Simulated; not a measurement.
# TiAl3(101) (I4/mmm bulk, slab 12 Å thick): simulated STM

Aim: relax TiAl3(101) (I4/mmm bulk, slab 12 Å thick), then simulate its STM images at several biases.

Program: an electronic-structure code. Level of theory: DFT PBE, scalar-relativistic, plane waves, PAW. These are calculated values, not measurements.

### 1 The structure to begin with

It takes space group C2/m (No. 12, monoclinic). Conventional cell: a = 9.376 Å, b = 3.822 Å, c = 32.216 Å, α = 90.00°, β = 90.00°, γ = 90.00°. Al (site symmetry m) is surrounded by 5 Al at 2.70 to 2.87 Å and 1 Ti at 2.87 Å. Al (site symmetry m) has 2 Ti at 2.70 Å and 7 Al at 2.87 Å as nearest neighbours. Al (site symmetry m) has 8 Al at 2.70 to 2.87 Å and 3 Ti at 2.87 Å as nearest neighbours. Ti (site symmetry m) has 12 Al at 2.70 to 2.87 Å as nearest neighbours. Al (site symmetry m) is surrounded by 8 Al at 2.70 to 2.87 Å and 4 Ti at 2.87 Å. Al (site symmetry m) has 4 Ti at 2.70 Å and 8 Al at 2.87 Å as nearest neighbours. Ti (site symmetry 2/m) is surrounded by 12 Al at 2.70 to 2.87 Å.

Structure file:

```cif
data_structure
_symmetry_space_group_name_H-M 'P 1'
_symmetry_Int_Tables_number 1
_cell_length_a 3.8222
_cell_length_b 5.0625
_cell_length_c 32.2156
_cell_angle_alpha 90.000
_cell_angle_beta 90.000
_cell_angle_gamma 112.179
_cell_volume 577.25
loop_
_atom_site_label
_atom_site_type_symbol
_atom_site_fract_x
_atom_site_fract_y
_atom_site_fract_z
_atom_site_occupancy
Al1 Al 0.29155 0.58310 0.31041 1
Al2 Al 0.58310 0.16619 0.33749 1
Al3 Al 0.87464 0.74929 0.36458 1
Ti1 Ti 0.16619 0.33239 0.39166 1
Al4 Al 0.45774 0.91548 0.41875 1
Al5 Al 0.74929 0.49858 0.44583 1
Al6 Al 0.04084 0.08167 0.47292 1
Ti2 Ti 0.33239 0.66477 0.50000 1
Al7 Al 0.62393 0.24787 0.52708 1
Al8 Al 0.91548 0.83096 0.55417 1
Al9 Al 0.20703 0.41406 0.58125 1
Ti3 Ti 0.49858 0.99716 0.60834 1
Al10 Al 0.79013 0.58025 0.63542 1
Al11 Al 0.08167 0.16335 0.66251 1
Al12 Al 0.37322 0.74645 0.68959 1
```

Slab cut from the bulk at the bulk's listed lattice constants, lower half held.

### 2 Relaxing the atoms

input.yaml reads:

```yaml
crystal:
  lattice:
    - [3.82221354, 0.0, 0.0]
    - [-1.91110677, 4.68790512, 0.0]
    - [0.0, 0.0, 32.2156279404]
  atoms:
    - { symbol: Al, position: [0.29154821, 0.58309641, 0.3104083527] }
    - { symbol: Al, position: [0.58309641, 0.16619283, 0.3374928737] }
    - { symbol: Al, position: [0.87464462, 0.74928924, 0.3645773948] }
    - { symbol: Ti, position: [0.16619283, 0.33238565, 0.3916619158] }
    - { symbol: Al, position: [0.45774103, 0.91548207, 0.4187464369] }
    - { symbol: Al, position: [0.74928924, 0.49857848, 0.4458309579] }
    - { symbol: Al, position: [0.04083745, 0.0816749, 0.472915479] }
    - { symbol: Ti, position: [0.33238565, 0.66477131, 0.5] }
    - { symbol: Al, position: [0.62393386, 0.24786772, 0.527084521] }
    - { symbol: Al, position: [0.91548207, 0.83096414, 0.5541690421] }
    - { symbol: Al, position: [0.20703027, 0.41406055, 0.5812535631] }
    - { symbol: Ti, position: [0.49857848, 0.99715696, 0.6083380842] }
    - { symbol: Al, position: [0.79012669, 0.58025338, 0.6354226052] }
    - { symbol: Al, position: [0.0816749, 0.16334979, 0.6625071263] }
    - { symbol: Al, position: [0.3732231, 0.7464462, 0.6895916473] }
basis:
  ecutwfc: 420.0
  fft_grid_basis: typed
kpoints:
  mp_grid: { grid: [7, 6, 1] }
hamiltonian:
  xc: pbe
  pseudopotentials: { kind: paw }
scf:
  occupations: { method: gaussian, width: 0.1 }
output:
  forces: true
  eigenvalues: true
efield:
  axis: 3
  dipole_correction: true
  ramp_width: 0.04
relax:
  adjacent_minimum: "off"
  f_tol: 0.04
  max_steps: 40
  constraints: [{ sites: [0, 1, 2, 3, 4, 5, 6] }]
```

Launch:

```bash
$ dft run input.yaml --threads 2 --pin off --max-ram 4423MiB --backend cpu --events-out ev --progress --plain --runs-dir out
```

The program printed:

```text
Warning: crystal.symmetry: narrowed to the stabiliser of the k-point mesh — unitary ops 2 → 1; excluded 1 operation that carries a point of the 7×6×1 mesh (shift [0, 0, 0]) off the mesh (the run samples exactly the mesh kpoints.mp_grid names, as under crystal.symmetry.detect: false, and its converged state has the mesh's symmetry, not the crystal's; ε∞, the Born charges and the force constants of a linear response (`dielectric:` by the response, `phonons.method: dfpt`) are averaged over those of the crystal's operations that the state keeps within a tolerance, where `mesh_tensors`, `unaveraged_element` or `gamma_mean_max_change_ev_ang2` stands beside them; a row that `dielectric.field_direction` solves alone is averaged likewise, with nothing beside; a Γ-centred mesh of equal divisions is mapped onto itself by every operation and keeps the whole group, as does a half-shifted one under kpoints.further_shifts: images)
Warning: RAYON_NUM_THREADS=2 ignored (pool sized by the plan → 2); use --threads N
Engine: dft, x86_64-unknown-linux-gnu
Pseudopotentials: kind: paw
Pseudopotential: Al, paw, valence charge 3, recommended cutoff 420 eV (normal), Al.paw
Pseudopotential: Ti, paw, valence charge 12, recommended cutoff 420 eV (normal), Ti.paw
Functional definition: PBE
  parameter kappa = 0.804
  parameter beta = 0.06672455060314922
  exchange = pbe_x(kappa = kappa, mu = beta*pi^2/3)
  correlation = pbe_c(beta = beta)
Crystal: 15 atoms, lattice volume = 577.245 Å³
Basis set: ecut = 420 eV, 11391 PW (Γ), exchange–correlation on 54×72×432 points (8 copies of the dense FFT grid, shifted against one another)
Bands: 51, of which v1, the nominal top of the filled ones, is band 36 counted from 1 (35 counted from 0)
Symmetry: 1 space group operations
k-points: 22 of 42 (time reversal used)
Non-local potential: Al, projectors of the file, l = 0: 2, l = 1: 2, l = 2: 1
Non-local potential: Ti, projectors of the file, l = 0: 3, l = 1: 2, l = 2: 3, l = 3: 1
PAW form: soft (Blöchl's): semilocal exchange-correlation on the pseudo side does not see the compensation charge
PAW one-centre angular grid: Al, 110 points (default); XC on 64 Gauss nodes
PAW one-centre angular grid: Ti, 590 points (default); XC on 64 Gauss nodes
Initial density: superposition of atomic densities (neutral atoms: chi_scale 0, normalization atom), corrected by the library's trained network
Initial wavefunctions: pseudopotential atomic-orbital guess
Functional: x = pbe(κ = 0.804, μ = 0.2195149727645171), c = pbe(β = 0.06672455060314922)
SCF iter   1: F=—  HF=-13950.257805 eV  |F-HF|=—  |Δ(HF+E_count)|=         —  Δρ=3.64e-3  dr2=4.56e-1  ethr=1.77e-3  p=0.000 e·Å  D=9.18e-13 V/Å  ΔV_dip=-0.00 eV  dr2_dipole=7.35e-7  V_vac-E_F(+/−)=4.48/4.48 eV  ⟨swp⟩=10.3  Hψ=6201  notcnv=0
efield: sawtooth ramp at fractional position 0.9800 (placed from the atoms, in the widest stretch of the axis that holds none; the zero of the levels goes with the place), width 0.0400; the density the first Hamiltonian is built on has a dipole p = 0.000 e·Å; the dipole correction subtracts the counter field D = 9.18e-13 V/Å, which shifts the + side's vacuum level by -0.00 eV against the − side's; the planar-averaged density in the ramp window peaks in size at 1.0e-6 e/Å³
preconditioner: auto → LDOS  [metal: Δε(μ)=0.032 eV  Ē_g=5.213 eV  σ=0.100 eV  W_gap=0.18  n_scr=76 (ndim 8)  ℏωp=10.7 eV  f_vac=0.504  D(μ)=9.37/eV (n_scr^D=38)  β→1.0]
SCF iter   2: F=—  HF=-13950.239276 eV  |F-HF|=—  |Δ(HF+E_count)|=   1.85e-2  Δρ=7.95e-4  dr2=6.51e-3  ethr=6.33e-4  p=-0.000 e·Å  D=-2.01e-5 V/Å  ΔV_dip=0.00 eV  dr2_dipole=1.12e-6  V_vac-E_F(+/−)=4.56/4.56 eV  ⟨swp⟩=2.0  Hψ=1448  notcnv=0  defer=102
SCF iter   3: F=—  HF=-13950.241197 eV  |F-HF|=—  |Δ(HF+E_count)|=   1.92e-3  Δρ=2.93e-4  dr2=1.72e-3  ethr=9.04e-6  p=0.000 e·Å  D=4.97e-6 V/Å  ΔV_dip=-0.00 eV  dr2_dipole=1.07e-9  V_vac-E_F(+/−)=4.56/4.56 eV  ⟨swp⟩=3.8  Hψ=2314  notcnv=0  defer=102
SCF iter   4: F=—  HF=-13950.241133 eV  |F-HF|=—  |Δ(HF+E_count)|=   6.37e-5  Δρ=8.80e-5  dr2=7.67e-5  ethr=2.39e-6  p=-0.000 e·Å  D=-1.78e-6 V/Å  ΔV_dip=0.00 eV  dr2_dipole=6.26e-9  V_vac-E_F(+/−)=4.57/4.57 eV  ⟨swp⟩=2.3  Hψ=1311  notcnv=0  defer=102
iter 5 did not close the SCF: its close was put off for the readings that it lacked (scf_convergence_deferred on its scf_iter line)
SCF iter   5: F=-13950.241133 eV  HF=-13950.241134 eV  |F-HF|=3.58e-7  |Δ(HF+E_count)|=   6.58e-7  Δρ=1.88e-5  dr2=3.30e-6  ethr=1.06e-7  p=-0.000 e·Å  D=-5.03e-7 V/Å  ΔV_dip=0.00 eV  dr2_dipole=3.10e-9  V_vac-E_F(+/−)=4.57/4.57 eV  ⟨swp⟩=2.8  Hψ=1843  notcnv=0  defer=102
SCF iter   6: F=-13950.241135 eV  HF=-13950.241135 eV  |F-HF|=9.88e-8  |Δ(HF+E_count)|=   1.19e-6  Δρ=5.86e-6  dr2=3.26e-7  ethr=4.58e-9  p=-0.000 e·Å  D=-1.34e-7 V/Å  ΔV_dip=0.00 eV  dr2_dipole=1.29e-12  V_vac-E_F(+/−)=4.57/4.57 eV  ⟨swp⟩=14.9  Hψ=5757  notcnv=0
SCF 1 converged in 6 iterations: F = -13950.241135 eV  dr2 = 3.26e-7
relax step   1: F+E_penalty+E_count = -13950.24113493 eV  Δ(F+E_penalty+E_count) = +0.000e0 eV  max|allowed force component| = 7.029e-1 eV/Å  Δτ_max = 0.0000 Å  (6 SCF iters, dr2 threshold 4.00e-5 eV, accepted)
[... 11 lines left out ...]
relax step   2: F+E_penalty+E_count = -13950.33517773 eV  Δ(F+E_penalty+E_count) = -9.404e-2 eV  max|allowed force component| = 1.157e-1 eV/Å  Δτ_max = 0.1957 Å  (5 SCF iters, dr2 threshold 3.09e-5 eV, accepted)
[... 11 lines left out ...]
relax step   3: F+E_penalty+E_count = -13950.34186677 eV  Δ(F+E_penalty+E_count) = -6.689e-3 eV  max|allowed force component| = 5.989e-2 eV/Å  Δτ_max = 0.0911 Å  (8 SCF iters, accepted)
[... 9 lines left out ...]
relax step   4: F+E_penalty+E_count = -13950.34221275 eV  Δ(F+E_penalty+E_count) = -3.460e-4 eV  max|allowed force component| = 1.300e-2 eV/Å  Δτ_max = 0.0173 Å  (6 SCF iters, accepted)
SCF converged after 6 iterations
Free energy (F): -13950.342213 eV
Harris-Foulkes:  -13950.342213 eV  (|F-HF|=1.95e-8)
Internal energy: -13950.290719 eV  (E = F + TS)
E sigma→0 (E₀):  -13950.316466 eV
Entropy (-TS):   -0.051494 eV (-3.433 meV/atom)
Fermi energy:    1.177826 eV
Dipole field:    D = 0.000389 V/Å  (p = 0.001240 e·Å, saw-weighted, corrected)
Work function:   Φ+ = 4.5606 eV   Φ− = 4.5731 eV
Levels:          The Fermi level and band energies are counted from a zero that moves with the ramp; work functions are not
--- Per-component energies (eV) ---
  E_band       = -1004.718926
  E_kinetic    = 1088.752259
  E_local      = -57953.182412  (includes V_loc(G=0)·N_el)
  E_nonlocal   = 152.677781
  E_hartree    = 28488.320018
  E_xc         = -766.762413
  E_vxc        = -709.913990  (∫ρ·V_xc dr)
  E_paw        = -8753.539986  (= ΣΔE_a)
  E_vpaw       = -559.686798  (= ΣTr[D̂ρ^β])
  E_aug_tail   = 0.000339  (compensation charges beyond the density's cutoff)
  E_efield     = 0.000000  (sawtooth field / dipole correction)
  E_vefield    = -0.000931  (∫n·V_field dr)
  E_ewald      = 23793.443695
  E_smearing   = -0.051494  (= −TS)
  E_closure    = -0.000000  (closes the sum)
  Σ components = -13950.342213   (vs F -13950.342213, Δ=0.00e0)
--- Forces (eV/Å), atoms counted from 1 ---
  atom   1  Al     0.00275287     0.08826515     0.22605869
  atom   2  Al     0.01212966    -0.34849949    -0.70060093
  atom   3  Al    -0.01266933     0.05427986     0.01813303
  atom   4  Ti    -0.01385306     0.09042424     0.38579560
  atom   5  Al     0.01420407     0.03957490    -0.15394190
  atom   6  Al     0.00498990     0.03488208     0.02205775
  atom   7  Al    -0.00746723     0.03530774     0.20605721
  atom   8  Ti     0.00030567     0.00985306    -0.00759500
  atom   9  Al    -0.00004926     0.00489021     0.00219890
  atom  10  Al    -0.00015748     0.00160237    -0.00142452
  atom  11  Al    -0.00009549    -0.00195731    -0.00293014
  atom  12  Ti    -0.00085250    -0.01299849     0.00799578
  atom  13  Al     0.00009242    -0.00075589     0.00226423
  atom  14  Al     0.00067078    -0.00049511    -0.00511195
  atom  15  Al     0.00000049     0.00563479     0.00102647
  max |Σ_I F_I| component: 1.68e-5 eV/Å
--- Band table (eV; the first three rows and the last of 22) ---
  k-point 0: bands = ["-55.3836", "-55.3218", "-55.2496", "-31.7279", "-31.6656", "-31.6472", "-31.6401", "-31.6146", "-31.5769", "-31.5690", "-31.5546", "-31.5262", "-8.7266", "-8.1752", "-7.3046", "-6.3621", "-4.8527", "-3.4836", "-2.4421", "-2.1234", "-2.0412", "-1.6017", "-1.4466", "-1.0907", "-0.9903", "-0.5903", "-0.5028", "0.0782", "0.2525", "0.2987", "0.3344", "0.3878", "0.6079", "0.8092", "1.0204", "1.1170", "1.3079", "1.6168", "2.4826", "2.5868", "3.0275", "3.0851", "3.1900", "3.3893", "3.4306", "3.5311", "3.6691", "3.8389", "3.9410", "4.2206", "4.3359"]
[... 3 lines left out ...]
--- Relaxed structure (4 steps of the walk, 4 accepted, 0 SCFs on fresh bases) ---
  F+E_penalty+E_count = -13950.34221275 eV   max|allowed force component| = 1.300e-2 eV/Å
  atoms:
    - { symbol: Al, position: [0.29154820499999995, 0.58309641, 0.3104083527] }
    - { symbol: Al, position: [0.583096415, 0.16619283, 0.3374928737] }
    - { symbol: Al, position: [0.87464462, 0.74928924, 0.3645773948] }
    - { symbol: Ti, position: [0.166192825, 0.33238565, 0.3916619158] }
    - { symbol: Al, position: [0.45774103499999996, 0.9154820699999999, 0.4187464369] }
    - { symbol: Al, position: [0.74928924, 0.49857848, 0.4458309579] }
    - { symbol: Al, position: [0.04083744999999994, 0.08167489999999998, 0.472915479] }
    - { symbol: Ti, position: [0.3329330204743373, 0.6654699770549226, 0.500895878194638] }
    - { symbol: Al, position: [0.6252774566402433, 0.24893888812866782, 0.5279305494704395] }
    - { symbol: Al, position: [0.916315936435815, 0.8321016202355536, 0.5559080119353119] }
    - { symbol: Al, position: [0.20740357483471328, 0.4147634836124321, 0.5841519948341297] }
    - { symbol: Ti, position: [0.5038047747067022, 1.006539969839315, 0.6099041792154354] }
    - { symbol: Al, position: [0.7961302875643405, 0.5912933757304251, 0.6368282396099115] }
    - { symbol: Al, position: [0.09635910820380453, 0.19364846904955924, 0.6702477894548576] }
    - { symbol: Al, position: [0.38152502046980075, 0.7628058977974282, 0.6898947282685902] }
```

It took 2.2 min on 2 threads of Intel Xeon Platinum 8259CL at 2.50GHz (Skylake/Cascade Lake), shared host; peak memory 1.1 GiB.

The steps of the relaxation:

| step | E - E(step 1) (eV/cell) | largest force component (eV/Å) |
| --- | --- | --- |
| 1 | 0.0000 | 0.7029 |
| 2 | -0.0940 | 0.1157 |
| 3 | -0.1007 | 0.0599 |
| 4 | -0.1011 | 0.0130 |

Step 1 is the start.

The cell repeats along c, and a dipole correction in the vacuum removes the field between the copies.

Atoms 1, 2, 3, 4, 5, 6, 7 (counted from 1; the input counts from 0) are held at their places.

This gives work function 4.56 eV.

[end of part 1 of 2]
